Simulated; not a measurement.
**WF (quartet): one geometry, many settings**

What do other methods and options give for WF (quartet) at this geometry, and how long do they take?

Computed with an electronic-structure code, Gaussian basis. Level: the settings change from run to run.

23 further runs of the same task are left out: 5 for a known fault of the program, 8 that didn't finish, 10 set aside as unsound or not needed.

## 1. What is computed

The geometry is a PBE0/def2-TZVP stationary point (not a proven minimum). No spin-orbit coupling is included. Elements past krypton take def2 core potentials.

2 atoms, charge 0, spin multiplicity 4.

Atoms are counted from 1 here; the program's logs count them from 0.

Bond lengths: W1–F2 1.838 Å.

Geometry (Å):

```csv
atom,x (Å),y (Å),z (Å)
W1,0.0000,0.0000,0.0000
F2,0.0000,0.0000,1.8382
```

## 2. MP2 on UHF/def2-SVP

in.yaml reads:

```yaml
crystal:
  periodic: [false, false, false]
  atoms:
    - {symbol: W, position_ang: [0.000000, 0.000000, 0.000000]}
    - {symbol: F, position_ang: [0.000000, 0.000000, 1.838237]}
basis:
  gaussian: {orbitals: def2-SVP}
magnetization: {spin_polarized: true, initial_magnetization: 3}
correlation: {method: mp2, electrons: all}
output: {forces: true}
```

Launch:

```console
> dft run in.yaml --threads 1 --pin off --events-out ev --progress --plain --max-ram 2393MiB
```

Output:

```text
Functional definition: HF
  name "HF"
  cite "Fock, Z. Phys. 61, 126 (1930) doi:10.1007/BF01340294"
  parent pbe
  exchange = exact_x
  correlation = 0
443 factors; integrals over basis functions are off by at most 1.0e-3 eV
mean field evaluation 1: about -4506.3849 eV, gradient 1.9e1 eV
mean field evaluation 2: about -4506.4757 eV, gradient 1.9e1 eV
mean field evaluation 4: about -4508.6254 eV, gradient 3.5e0 eV
mean field evaluation 8: about -4508.9680 eV, gradient 6.4e-1 eV
mean field evaluation 16: about -4509.0290 eV, gradient 2.2e-6 eV
mean field evaluation 32: about -4509.0344 eV, gradient 1.6e-2 eV
mean field evaluation 64: about -4509.0290 eV, gradient 1.4e-6 eV
mean field evaluation 96: about -4508.5114 eV, gradient 1.6e-1 eV
mean field evaluation 128: about -4508.7219 eV, gradient 5.4e-3 eV
mean field evaluation 160: about -4509.0296 eV, gradient 1.8e-1 eV
mean field evaluation 192: about -4509.0278 eV, gradient 5.5e-1 eV
mean field evaluation 224: about -4508.4965 eV, gradient 1.1e0 eV
mean field evaluation 256: about -4505.8736 eV, gradient 1.6e1 eV
mean field evaluation 288: about -4508.1475 eV, gradient 2.7e-1 eV
mean field evaluation 320: about -4509.0284 eV, gradient 8.1e-2 eV
mean field -4509.03441085 eV, -165.7039582654 hartree, gradient 5.9e-6 eV, S^2 4.240997; 20 other end points of the search recorded, 0 dependent functions left out
reference -4509.03441085 eV, -165.7039582654 hartree; 13, 10 occupied and 33, 36 virtual orbitals, 443 factors
second order -10.84293824 eV of doubles, -0.00000000 eV of singles
the calculation of the forces begins
Total energy: -4519.87734909 eV, -166.1024288962 hartree
Atom 0 at     0.000000     0.000000     0.000000 Å, force     0.000000    -0.000001     0.173291 eV/Å
Atom 1 at     0.000000     0.000000     1.838237 Å, force    -0.000000     0.000001    -0.173291 eV/Å
Dipole moment:    -0.000000     0.002367    -0.517224 e Å
```

Run time: 2.9 s. Hardware: 1 thread of Arm Neoverse V2, shared host.

From the report: ⟨S²⟩ of the determinant 4.241 (pure quartet: 3.75).

## 3. CCSD on UHF/def2-SVP

Edit in.yaml of step 2 so:

```diff
@@ -8,3 +8,3 @@
 magnetization: {spin_polarized: true, initial_magnetization: 3}
-correlation: {method: mp2, electrons: all}
-output: {forces: true}
+correlation: {method: ccsd, electrons: outside_noble_gas}
+scf: {omitted_lower_state_checks: [cluster_reference]}
```

Same command.

Output, cut to the lines that bear on the results:

```text
Functional definition: HF
  name "HF"
  cite "Fock, Z. Phys. 61, 126 (1930) doi:10.1007/BF01340294"
  parent pbe
[...]
443 factors; integrals over basis functions are off by at most 1.0e-3 eV
[...]
mean field -4509.03441085 eV, -165.7039582654 hartree, gradient 5.9e-6 eV, S^2 4.240997; 20 other end points of the search recorded, 0 dependent functions left out
5 core orbitals not correlated: weight in the atoms' cores, before any rotation towards them, 0.964 or more for the frozen orbitals, at most 0.034 for the correlated occupied ones
reference -4509.03441085 eV, -165.7039582654 hartree; 8, 5 occupied and 33, 36 virtual orbitals, 443 factors
second order -7.38907666 eV of doubles, -0.00000000 eV of singles
cycle   1  -7.31057071 eV  change    7.9e-2 eV  update   1.2e-1
[...]
cycle  34  -7.79737057 eV  change   -2.5e-7 eV  update   9.7e-6
Total energy: -4516.83178142 eV, -165.9905063487 hartree
Checks for a lower state left out: cluster_reference
```

Wall time 3.5 s (1 thread of Arm Neoverse V2, shared host).

From the report: ⟨S²⟩ of the determinant 4.241 (pure quartet: 3.75); correlation -7.7974 eV; T1 0.049; largest double amplitude 0.07.

## 4. MP2 on ROHF/def2-SVP

in.yaml reads:

```yaml
crystal:
  periodic: [false, false, false]
  atoms:
    - {symbol: W, position_ang: [0.000000, 0.000000, 0.000000]}
    - {symbol: F, position_ang: [0.000000, 0.000000, 1.838237]}
basis:
  gaussian: {orbitals: def2-SVP}
magnetization: {spin_polarized: false, initial_magnetization: 3}
correlation: {method: mp2, electrons: all}
```

The command is unchanged.

Output, cut to the lines that bear on the results:

```text
Functional definition: HF
  name "HF"
  cite "Fock, Z. Phys. 61, 126 (1930) doi:10.1007/BF01340294"
  parent pbe
[...]
443 factors; integrals over basis functions are off by at most 1.0e-3 eV
[...]
mean field -4508.61033241 eV, -165.6883736703 hartree, gradient 1.8e-6 eV, S^2 3.750000; 15 other end points of the search recorded, 0 dependent functions left out
[...]
reference -4508.61033241 eV, -165.6883736703 hartree; 13, 10 occupied and 33, 36 virtual orbitals, 443 factors
second order -11.27375921 eV of doubles, -0.11936795 eV of singles
Total energy: -4520.00345958 eV, -166.1070633711 hartree
```

It took 2.9 s on 1 thread of Arm Neoverse V2, shared host.

## 5. CASSCF(5,6)/def2-SVP

in.yaml reads:

```yaml
crystal:
  periodic: [false, false, false]
  atoms:
    - {symbol: W, position_ang: [0.000000, 0.000000, 0.000000]}
    - {symbol: F, position_ang: [0.000000, 0.000000, 1.838237]}
basis:
  gaussian: {orbitals: def2-SVP, fitting: {mean_field: def2-universal-jkfit}}
magnetization: {spin_polarized: false, initial_magnetization: 3}
correlation: {active_space: {window: {electrons: 5, orbitals: 6}, states: [{multiplicity: 4, weights: [1, 0.5]}, {multiplicity: 6, weights: [1]}]}}
```

The command is unchanged.

Output, cut to the lines that bear on the results:

```text
Functional definition: HF
  name "HF"
  cite "Fock, Z. Phys. 61, 126 (1930) doi:10.1007/BF01340294"
  parent pbe
[...]
304 factors; integrals over basis functions are off by at most 8.6e-2 eV
[...]
mean field -4508.60793130 eV, -165.6882854311 hartree, gradient 1.0e-6 eV, S^2 3.750000; 15 other end points of the search recorded, 0 dependent functions left out
reference -4508.60793130 eV, -165.6882854311 hartree; 13, 10 occupied and 33, 36 virtual orbitals, 304 factors
state -4509.08403161 eV, -165.7057817948 hartree
state -4508.99306243 eV, -165.7024387392 hartree
state -4510.01121256 eV, -165.7398550663 hartree
Total energy: -4509.43671016 eV, -165.7187424923 hartree
```

It took 3.2 s on 1 thread of Arm Neoverse V2, shared host.

From the report: 90 determinants; active occupations (of the averaged states) 1.47, 1.01, 1.01, 0.81, 0.64, 0.06.

## 6. CCSD(T)/def2-SVP

in.yaml reads:

```yaml
crystal:
  periodic: [false, false, false]
  atoms:
    - {symbol: W, position_ang: [0.000000, 0.000000, 0.000000]}
    - {symbol: F, position_ang: [0.000000, 0.000000, 1.838237]}
basis:
  gaussian: {orbitals: def2-SVP}
magnetization: {spin_polarized: false, initial_magnetization: 3}
hamiltonian: {xc: {name: B3LYP}}
correlation: {method: ccsd_t, electrons: outside_noble_gas}
scf: {lower_state_search: full}
```

The command is unchanged.

Output, cut to the lines that bear on the results:

```text
Functional definition: B3LYP
  name "B3LYP"
  cite "Stephens, Devlin, Chabalowski & Frisch, J. Phys. Chem. 98, 11623 (1994) doi:10.1021/j100096a001"
  cite "Becke, Phys. Rev. A 38, 3098 (1988) doi:10.1103/PhysRevA.38.3098"
  cite "Lee, Yang & Parr, Phys. Rev. B 37, 785 (1988) doi:10.1103/PhysRevB.37.785"
  cite "Vosko, Wilk & Nusair, Can. J. Phys. 58, 1200 (1980) doi:10.1139/p80-159"
[...]
443 factors; integrals over basis functions are off by at most 1.0e-3 eV
[...]
mean field -4537.98570969 eV, -166.7678988741 hartree, gradient 2.8e-6 eV, S^2 3.750000; 14 other end points of the search recorded, 0 dependent functions left out
[...]
5 core orbitals not correlated: weight in the atoms' cores, before any rotation towards them, 0.953 or more for the frozen orbitals, at most 0.044 for the correlated occupied ones
reference -4507.98837504 eV, -165.6655171584 hartree; 8, 5 occupied and 33, 36 virtual orbitals, 443 factors
second order -8.50803783 eV of doubles, -0.53434305 eV of singles
cycle   1  -7.97984786 eV  change     1.0e0 eV  update   1.7e-1
[...]
cycle  18  -8.66162946 eV  change   -2.6e-6 eV  update   1.5e-5
perturbative correction -0.34275957 eV, -0.0125961817 hartree
Total energy: -4516.99276407 eV, -165.9964223519 hartree
```

Run time: 16 s. Hardware: 1 thread of Arm Neoverse V2, shared host.

From the report: correlation -9.0044 eV; T1 0.039; largest double amplitude 0.10. The orbitals are Kohn-Sham ones, so correlation energy and T1 don't compare with those on Hartree-Fock orbitals.

## 7. BCCD on ROHF/def2-SVP

Edit in.yaml of step 6 so:

```diff
@@ -8,4 +8,2 @@
 magnetization: {spin_polarized: false, initial_magnetization: 3}
-hamiltonian: {xc: {name: B3LYP}}
-correlation: {method: ccsd_t, electrons: outside_noble_gas}
-scf: {lower_state_search: full}
+correlation: {method: bccd, electrons: outside_noble_gas}
```

Launched as before.

Output, cut to the lines that bear on the results:

```text
Functional definition: HF
  name "HF"
  cite "Fock, Z. Phys. 61, 126 (1930) doi:10.1007/BF01340294"
  parent pbe
[...]
443 factors; integrals over basis functions are off by at most 1.0e-3 eV
[...]
mean field -4508.61033241 eV, -165.6883736703 hartree, gradient 1.8e-6 eV, S^2 3.750000; 27 other end points of the search recorded, 0 dependent functions left out
[...]
determinant -4508.61033241 eV, -165.6883736703 hartree, with singles and doubles -4516.74550680 eV, -165.9873358147 hartree
determinant -4508.32832920 eV, -165.6780102434 hartree, with singles and doubles -4516.24048843 eV, -165.9687767320 hartree
determinant -4507.38951034 eV, -165.6435092867 hartree, with singles and doubles -4515.26926055 eV, -165.9330847657 hartree
determinant -4507.33952229 eV, -165.6416722595 hartree, with singles and doubles -4514.97658796 eV, -165.9223292466 hartree
[...]
determinant -4505.85992756 eV, -165.5872981563 hartree, with singles and doubles -4513.49947012 eV, -165.8680461670 hartree
determinant -4505.21658851 eV, -165.5636558822 hartree, with singles and doubles -4513.04504026 eV, -165.8513461777 hartree
determinant -4508.61033241 eV, -165.6883736703 hartree, with singles and doubles -4516.75858503 eV, -165.9878164311 hartree
determinant -4508.32832920 eV, -165.6780102434 hartree, with singles and doubles -4516.25538446 eV, -165.9693241509 hartree
5 core orbitals not correlated: weight in the atoms' cores, before any rotation towards them, 0.967 or more for the frozen orbitals, at most 0.030 for the correlated occupied ones
reference -4508.61033241 eV, -165.6883736703 hartree; 8, 5 occupied and 33, 36 virtual orbitals, 443 factors
second order -7.71229356 eV of doubles, -0.05979429 eV of singles
cycle   1  -8.09627366 eV  change    5.2e-2 eV  update   2.2e-2
[...]
cycle  15  -8.10201622 eV  change    5.9e-6 eV  update   1.6e-5
Total energy: -4516.71234864 eV, -165.9861172748 hartree
```

Wall time 13 s (1 thread of Arm Neoverse V2, shared host).

From the report: correlation -8.1020 eV; largest double amplitude 0.09.

## 8. CISD/def2-TZVP

in.yaml reads:

```yaml
crystal:
  periodic: [false, false, false]
  atoms:
    - {symbol: W, position_ang: [0.000000, 0.000000, 0.000000]}
    - {symbol: F, position_ang: [0.000000, 0.000000, 1.838237]}
basis:
  gaussian: {orbitals: def2-TZVP}
magnetization: {spin_polarized: false, initial_magnetization: 3}
correlation: {active_space: {ras: {orbitals: [5, 3, 58], electrons: 13, max_holes: 2, max_particles: 2}, fixed_orbitals: true}}
output: {forces: true}
```

Launched as before.

Output, cut to the lines that bear on the results:

```text
Functional definition: HF
  name "HF"
  cite "Fock, Z. Phys. 61, 126 (1930) doi:10.1007/BF01340294"
  parent pbe
[...]
579 factors; integrals over basis functions are off by at most 1.3e-3 eV
[...]
mean field -4512.36812563 eV, -165.8264700238 hartree, gradient 2.5e-6 eV, S^2 3.750000; 16 other end points of the search recorded, 0 dependent functions left out
reference -4512.36812563 eV, -165.8264700238 hartree; 13, 10 occupied and 58, 61 virtual orbitals, 579 factors
state -4521.63849962 eV, -166.1671499845 hartree
[...]
Total energy: -4521.63849962 eV, -166.1671499845 hartree
Atom 0 at     0.000000     0.000000     0.000000 Å, force     0.000000    -0.000000     0.115683 eV/Å
Atom 1 at     0.000000     0.000000     1.838237 Å, force    -0.000000     0.000000    -0.115683 eV/Å
Dipole moment:     0.000000    -0.000000    -0.446928 e Å
```

Run time: 1.9 min. Hardware: 1 thread of Arm Neoverse V2, shared host; peak memory 0.75 GiB.

From the report: 280,599 determinants.

## 9. The runs in one table

```csv
level,correlated,functions,energy (eV),time
MP2 on UHF/def2-SVP,all,46,-4519.8773,2.9 s
CCSD on UHF/def2-SVP,outside noble gas,46,-4516.8318,3.5 s
MP2 on ROHF/def2-SVP,all,46,-4520.0035,2.9 s
"CASSCF(5,6)/def2-SVP (mean of several states)",,46,-4509.4367,3.2 s
CCSD(T)/def2-SVP (on B3LYP orbitals),outside noble gas,46,-4516.9928,16 s
BCCD on ROHF/def2-SVP,outside noble gas,46,-4516.7123,13 s
CISD/def2-TZVP,outside noble gas,71,-4521.6385,1.9 min
```

## 10. Outcome

| quantity | value |
| --- | --- |
| runs | 7 |
| quickest | MP2 on ROHF/def2-SVP, 2.9 s |
| slowest | CISD/def2-TZVP, 1.9 min |

What this shows: Total energies in different bases, with other cores or another treatment of relativity can't be set against each other. CISD/def2-TZVP took 39 times as long as MP2 on ROHF/def2-SVP; the jobs differ in more than the method.
